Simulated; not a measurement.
**GaAsH+ (triplet): the correlation ladder, cc-pVDZ**

Aim: climb from Hartree-Fock through coupled cluster and multireference methods for GaAsH+ (triplet) at one geometry and basis, and see what each rung misses.

The runs use an electronic-structure code, Gaussian basis; cc-pVDZ, core rule «outside noble gas», up to 28 orbitals frozen.

To be run: UHF; CCSD(T) on ROHF; CCSD(T) on UHF; BCCD(T) on ROHF; CISD; CCSDT(Q) on ROHF; CCSDT(Q) on UHF; CCSDTQ on ROHF; CCSDTQ on UHF; CASSCF and MRCISD+Q, 8 electrons in 9 orbitals; CASSCF and NEVPT2, 8 electrons in 9 orbitals.

7 further runs of the same task are left out: 4 for a known fault of the program, 3 set aside as unsound or not needed.

**1. What is computed**

The geometry is a PBE0/def2-TZVP stationary point (not a proven minimum) of the parent state, kept for this charge and spin. No spin-orbit coupling is included. The filled d shell of Ga, As may be among the frozen orbitals whatever the setting's name suggests; the logs give the count.

3 atoms, charge 1, spin multiplicity 3.

Atoms are counted from 1 here; the program's logs count them from 0.

Bond lengths: Ga1–As2 2.555 Å, As2–H3 1.537 Å. Angles: Ga1–As2–H3 82.5°.

Coordinates:

```
atom   x (Å)    y (Å)    z (Å)
 Ga1  0.0000  -0.4832   1.6437
 As2  0.0000  -0.5217  -0.9111
  H3  0.0000   1.0050  -0.7326
```

In the tables R marks a restricted open-shell determinant and U an unrestricted one; 'valence' is the active space of 8 electrons in 9 orbitals; energies count from the table's Hartree-Fock row.

**2. UHF**

Contents of in.yaml:

```yaml
crystal:
  periodic: [false, false, false]
  atoms:
    - {symbol: Ga, position_ang: [0.000000, -0.483232, 1.643709]}
    - {symbol: As, position_ang: [0.000000, -0.521737, -0.911101]}
    - {symbol: H, position_ang: [0.000000, 1.004969, -0.732608]}
basis:
  gaussian: {orbitals: cc-pVDZ}
total_charge: 1
magnetization: {spin_polarized: true, initial_magnetization: 2}
hamiltonian: {xc: hf}
output: {orbitals: {seedname: orbitals}}
```

Launch:

```bash
$ dft run in.yaml --threads 1 --pin off --events-out ev --progress --plain --max-ram 4096MiB --backend cpu
```

Output:

```text
Functional definition: HF
  name "HF"
  cite "Fock, Z. Phys. 61, 126 (1930) doi:10.1007/BF01340294"
  parent pbe
  exchange = exact_x
  correlation = 0
694 factors; integrals over basis functions are off by at most 1.3e-3 eV
mean field evaluation 1: about -113136.1959 eV, gradient 9.8e0 eV
mean field evaluation 2: about -113136.1992 eV, gradient 9.8e0 eV
mean field evaluation 4: about -113137.3844 eV, gradient 1.5e0 eV
mean field evaluation 8: about -113137.4392 eV, gradient 5.2e-3 eV
mean field evaluation 16: about -113122.4050 eV, gradient 1.4e1 eV
mean field -113137.43922085 eV, -4157.7242040555 hartree, gradient 1.8e-5 eV, S^2 2.055323; 0 other end points of the search recorded, 0 dependent functions left out
reference -113137.43922085 eV, -4157.7242040555 hartree; 33, 31 occupied and 26, 28 virtual orbitals, 694 factors
Total energy: -113137.43922085 eV, -4157.7242040555 hartree
```

It took 1.8 s on 1 thread of AMD EPYC 7R13, shared host.

From the report: ⟨S²⟩ of the determinant 2.055 (pure triplet: 2.00).

**3. CCSD(T) on ROHF**

Changes to in.yaml since step 2:

```diff
@@ -9,4 +9,4 @@
 total_charge: 1
-magnetization: {spin_polarized: true, initial_magnetization: 2}
-hamiltonian: {xc: hf}
-output: {orbitals: {seedname: orbitals}}
+magnetization: {spin_polarized: false, initial_magnetization: 2}
+correlation: {method: ccsd_t, electrons: outside_noble_gas}
+output: {forces: true}
```

Launched as before.

Output (excerpt; [...] marks lines left out):

```text
Functional definition: HF
  name "HF"
  cite "Fock, Z. Phys. 61, 126 (1930) doi:10.1007/BF01340294"
  parent pbe
[...]
694 factors; integrals over basis functions are off by at most 1.3e-3 eV
[...]
mean field -113137.16301587 eV, -4157.7140537097 hartree, gradient 5.3e-6 eV, S^2 2.000000; 2 other end points of the search recorded, 0 dependent functions left out
[...]
determinant -113137.16301587 eV, -4157.7140537097 hartree, with singles and doubles -113141.19619501 eV, -4157.8622703095 hartree
determinant -113133.77246062 eV, -4157.5894531026 hartree, with singles and doubles -113137.85522787 eV, -4157.7394920315 hartree
determinant -113133.68662702 eV, -4157.5862987761 hartree, with singles and doubles -113137.76424018 eV, -4157.7361482958 hartree
28 core orbitals not correlated: weight in the atoms' cores, before any rotation towards them, 0.999 or more for the frozen orbitals, at most 0.001 for the correlated occupied ones
reference -113137.16301587 eV, -4157.7140537097 hartree; 5, 3 occupied and 26, 28 virtual orbitals, 694 factors
second order -3.10107444 eV of doubles, -0.12293965 eV of singles
cycle   1  -4.03304203 eV  change    1.4e-4 eV  update   7.1e-4
[...]
cycle   9  -4.03306757 eV  change    5.8e-7 eV  update   6.0e-7
perturbative correction -0.10949609 eV, -0.0040239070 hartree
[...]
Total energy: -113141.30557952 eV, -4157.8662901161 hartree
Atom 0 at     0.000000    -0.483232     1.643709 Å, force    -0.000000    -0.015542     0.756033 eV/Å
Atom 1 at     0.000000    -0.521737    -0.911101 Å, force     0.000000    -0.115861    -0.726320 eV/Å
Atom 2 at     0.000000     1.004969    -0.732608 Å, force     0.000000     0.131403    -0.029713 eV/Å
Dipole moment:    -0.000000     0.062248     0.505152 e Å
```

Wall time 6 s (1 thread of AMD EPYC 7R13, shared host).

From the report: correlation -4.1426 eV; T1 0.029; largest double amplitude 0.07.

**4. CCSD(T) on UHF**

Changes to in.yaml since step 3:

```diff
@@ -9,3 +9,3 @@
 total_charge: 1
-magnetization: {spin_polarized: false, initial_magnetization: 2}
+magnetization: {spin_polarized: true, initial_magnetization: 2}
 correlation: {method: ccsd_t, electrons: outside_noble_gas}
```

The command is unchanged.

Output (excerpt; [...] marks lines left out):

```text
Functional definition: HF
  name "HF"
  cite "Fock, Z. Phys. 61, 126 (1930) doi:10.1007/BF01340294"
  parent pbe
[...]
694 factors; integrals over basis functions are off by at most 1.3e-3 eV
[...]
mean field -113137.43922085 eV, -4157.7242040555 hartree, gradient 2.5e-6 eV, S^2 2.055323; 1 other end points of the search recorded, 0 dependent functions left out
determinant -113137.43922085 eV, -4157.7242040555 hartree, with singles and doubles -113141.21125231 eV, -4157.8628236551 hartree
determinant -113134.11692102 eV, -4157.6021117889 hartree, with singles and doubles -113137.73365958 eV, -4157.7350244792 hartree
28 core orbitals not correlated: weight in the atoms' cores, before any rotation towards them, 0.999 or more for the frozen orbitals, at most 0.001 for the correlated occupied ones
reference -113137.43922085 eV, -4157.7242040555 hartree; 5, 3 occupied and 26, 28 virtual orbitals, 694 factors
second order -2.92342173 eV of doubles, -0.00000000 eV of singles
cycle   1  -3.77191674 eV  change    1.1e-4 eV  update   6.8e-4
[...]
cycle   9  -3.77193832 eV  change    6.0e-7 eV  update   4.5e-7
perturbative correction -0.10328924 eV, -0.0037958094 hartree
[...]
Total energy: -113141.31444841 eV, -4157.8666160416 hartree
Atom 0 at     0.000000    -0.483232     1.643709 Å, force    -0.000000    -0.015504     0.753857 eV/Å
Atom 1 at     0.000000    -0.521737    -0.911101 Å, force    -0.000000    -0.115850    -0.724256 eV/Å
Atom 2 at     0.000000     1.004969    -0.732608 Å, force     0.000000     0.131354    -0.029602 eV/Å
Dipole moment:     0.000000     0.062318     0.505352 e Å
```

Wall time 6.5 s (1 thread of AMD EPYC 7R13, shared host).

From the report: ⟨S²⟩ of the determinant 2.055 (pure triplet: 2.00); correlation -3.8752 eV; T1 0.022; largest double amplitude 0.07.

**5. BCCD(T) on ROHF**

Changes to in.yaml since step 4:

```diff
@@ -9,4 +9,3 @@
 total_charge: 1
-magnetization: {spin_polarized: true, initial_magnetization: 2}
-correlation: {method: ccsd_t, electrons: outside_noble_gas}
-output: {forces: true}
+magnetization: {spin_polarized: false, initial_magnetization: 2}
+correlation: {method: bccd_t, electrons: outside_noble_gas}
```

Launched as before.

Output (excerpt; [...] marks lines left out):

```text
Functional definition: HF
  name "HF"
  cite "Fock, Z. Phys. 61, 126 (1930) doi:10.1007/BF01340294"
  parent pbe
[...]
694 factors; integrals over basis functions are off by at most 1.3e-3 eV
[...]
mean field -113137.16301587 eV, -4157.7140537097 hartree, gradient 5.3e-6 eV, S^2 2.000000; 2 other end points of the search recorded, 0 dependent functions left out
[...]
determinant -113137.16301587 eV, -4157.7140537097 hartree, with singles and doubles -113141.19619501 eV, -4157.8622703095 hartree
determinant -113133.77246062 eV, -4157.5894531026 hartree, with singles and doubles -113137.85522787 eV, -4157.7394920315 hartree
determinant -113133.68662702 eV, -4157.5862987761 hartree, with singles and doubles -113137.76424018 eV, -4157.7361482958 hartree
28 core orbitals not correlated: weight in the atoms' cores, before any rotation towards them, 0.999 or more for the frozen orbitals, at most 0.001 for the correlated occupied ones
reference -113137.16301587 eV, -4157.7140537097 hartree; 5, 3 occupied and 26, 28 virtual orbitals, 694 factors
second order -3.10107444 eV of doubles, -0.12293965 eV of singles
cycle   1  -4.03664033 eV  change   -3.5e-3 eV  update   5.3e-3
[...]
cycle   9  -4.03174568 eV  change    1.6e-6 eV  update   6.4e-6
perturbative correction -0.11070941 eV, -0.0040684957 hartree
Total energy: -113141.30547095 eV, -4157.8662861262 hartree
```

Wall time 4.6 s (1 thread of AMD EPYC 7R13, shared host).

From the report: correlation -4.1425 eV; largest double amplitude 0.07.

**6. CISD**

Changes to in.yaml since step 5:

```diff
@@ -10,2 +10,2 @@
 magnetization: {spin_polarized: false, initial_magnetization: 2}
-correlation: {method: bccd_t, electrons: outside_noble_gas}
+correlation: {active_space: {ras: {orbitals: [3, 2, 26], electrons: 8, max_holes: 2, max_particles: 2}, fixed_orbitals: true}}
```

The command is unchanged.

Output:

```text
Functional definition: HF
  name "HF"
  cite "Fock, Z. Phys. 61, 126 (1930) doi:10.1007/BF01340294"
  parent pbe
  exchange = exact_x
  correlation = 0
694 factors; integrals over basis functions are off by at most 1.3e-3 eV
mean field evaluation 1: about -113136.2750 eV, gradient 1.0e1 eV
mean field evaluation 2: about -113136.2778 eV, gradient 1.0e1 eV
mean field evaluation 4: about -113137.1434 eV, gradient 9.2e-1 eV
mean field evaluation 8: about -113137.1630 eV, gradient 1.4e-4 eV
mean field -113137.16301587 eV, -4157.7140537097 hartree, gradient 5.3e-6 eV, S^2 2.000000; 0 other end points of the search recorded, 0 dependent functions left out
reference -113137.16301587 eV, -4157.7140537097 hartree; 33, 31 occupied and 26, 28 virtual orbitals, 694 factors
state -113140.95991168 eV, -4157.8535870572 hartree
Total energy: -113140.95991168 eV, -4157.8535870572 hartree
```

Wall time 1.9 s (1 thread of AMD EPYC 7R13, shared host).

From the report: 29,052 determinants.

**7. CCSDT(Q) on ROHF**

Changes to in.yaml since step 6:

```diff
@@ -10,2 +10,2 @@
 magnetization: {spin_polarized: false, initial_magnetization: 2}
-correlation: {active_space: {ras: {orbitals: [3, 2, 26], electrons: 8, max_holes: 2, max_particles: 2}, fixed_orbitals: true}}
+correlation: {method: ccsdt_q, electrons: outside_noble_gas}
```

Same command.

Output (excerpt; [...] marks lines left out):

```text
Functional definition: HF
  name "HF"
  cite "Fock, Z. Phys. 61, 126 (1930) doi:10.1007/BF01340294"
  parent pbe
[...]
1174 factors; integrals over basis functions are off by at most 1.6e-7 eV
[...]
mean field -113137.16309186 eV, -4157.7140565023 hartree, gradient 2.9e-6 eV, S^2 2.000000; 2 other end points of the search recorded, 0 dependent functions left out
determinant -113137.16309186 eV, -4157.7140565023 hartree, with singles and doubles -113141.19627160 eV, -4157.8622731242 hartree
determinant -113133.77254090 eV, -4157.5894560528 hartree, with singles and doubles -113137.85530969 eV, -4157.7394950386 hartree
determinant -113133.68671152 eV, -4157.5863018814 hartree, with singles and doubles -113137.76432666 eV, -4157.7361514736 hartree
28 core orbitals not correlated: weight in the atoms' cores, before any rotation towards them, 0.999 or more for the frozen orbitals, at most 0.001 for the correlated occupied ones
reference -113137.16309186 eV, -4157.7140565023 hartree; 5, 3 occupied and 26, 28 virtual orbitals, 1174 factors
second order -3.10108683 eV of doubles, -0.12293900 eV of singles
cycle   1  -3.79156989 eV  change   -5.6e-1 eV  update   7.7e-2
[...]
cycle  17  -4.16669591 eV  change    2.4e-7 eV  update   4.3e-7
perturbative correction -0.00557558 eV, -0.0002048990 hartree
Total energy: -113141.33536335 eV, -4157.8673846517 hartree
```

Wall time 13 s (1 thread of AMD EPYC 7R13, shared host); peak memory 0.27 GiB.

From the report: correlation -4.1723 eV; T1 0.030; largest double amplitude 0.07.

**8. CCSDT(Q) on UHF**

Changes to in.yaml since step 7:

```diff
@@ -9,3 +9,3 @@
 total_charge: 1
-magnetization: {spin_polarized: false, initial_magnetization: 2}
+magnetization: {spin_polarized: true, initial_magnetization: 2}
 correlation: {method: ccsdt_q, electrons: outside_noble_gas}
```

Launched as before.

Output (excerpt; [...] marks lines left out):

```text
Functional definition: HF
  name "HF"
  cite "Fock, Z. Phys. 61, 126 (1930) doi:10.1007/BF01340294"
  parent pbe
[...]
1174 factors; integrals over basis functions are off by at most 1.6e-7 eV
[...]
mean field -113137.43929589 eV, -4157.7242068133 hartree, gradient 4.0e-6 eV, S^2 2.055323; 1 other end points of the search recorded, 0 dependent functions left out
determinant -113137.43929589 eV, -4157.7242068133 hartree, with singles and doubles -113141.21132899 eV, -4157.8628264728 hartree
determinant -113134.11700646 eV, -4157.6021149288 hartree, with singles and doubles -113137.73379256 eV, -4157.7350293664 hartree
28 core orbitals not correlated: weight in the atoms' cores, before any rotation towards them, 0.999 or more for the frozen orbitals, at most 0.001 for the correlated occupied ones
reference -113137.43929589 eV, -4157.7242068133 hartree; 5, 3 occupied and 26, 28 virtual orbitals, 1174 factors
second order -2.92343415 eV of doubles, -0.00000000 eV of singles
cycle   1  -3.48714084 eV  change   -5.6e-1 eV  update   7.9e-2
[...]
cycle  17  -3.90010007 eV  change    2.0e-7 eV  update   4.8e-7
perturbative correction -0.00545845 eV, -0.0002005944 hartree
Total energy: -113141.34485441 eV, -4157.8677334415 hartree
```

Run time: 11 s. Hardware: 1 thread of AMD EPYC 7R13, shared host; peak memory 0.28 GiB.

From the report: ⟨S²⟩ of the determinant 2.055 (pure triplet: 2.00); correlation -3.9056 eV; T1 0.023; largest double amplitude 0.07.

(Continued in part 2 of 2.)
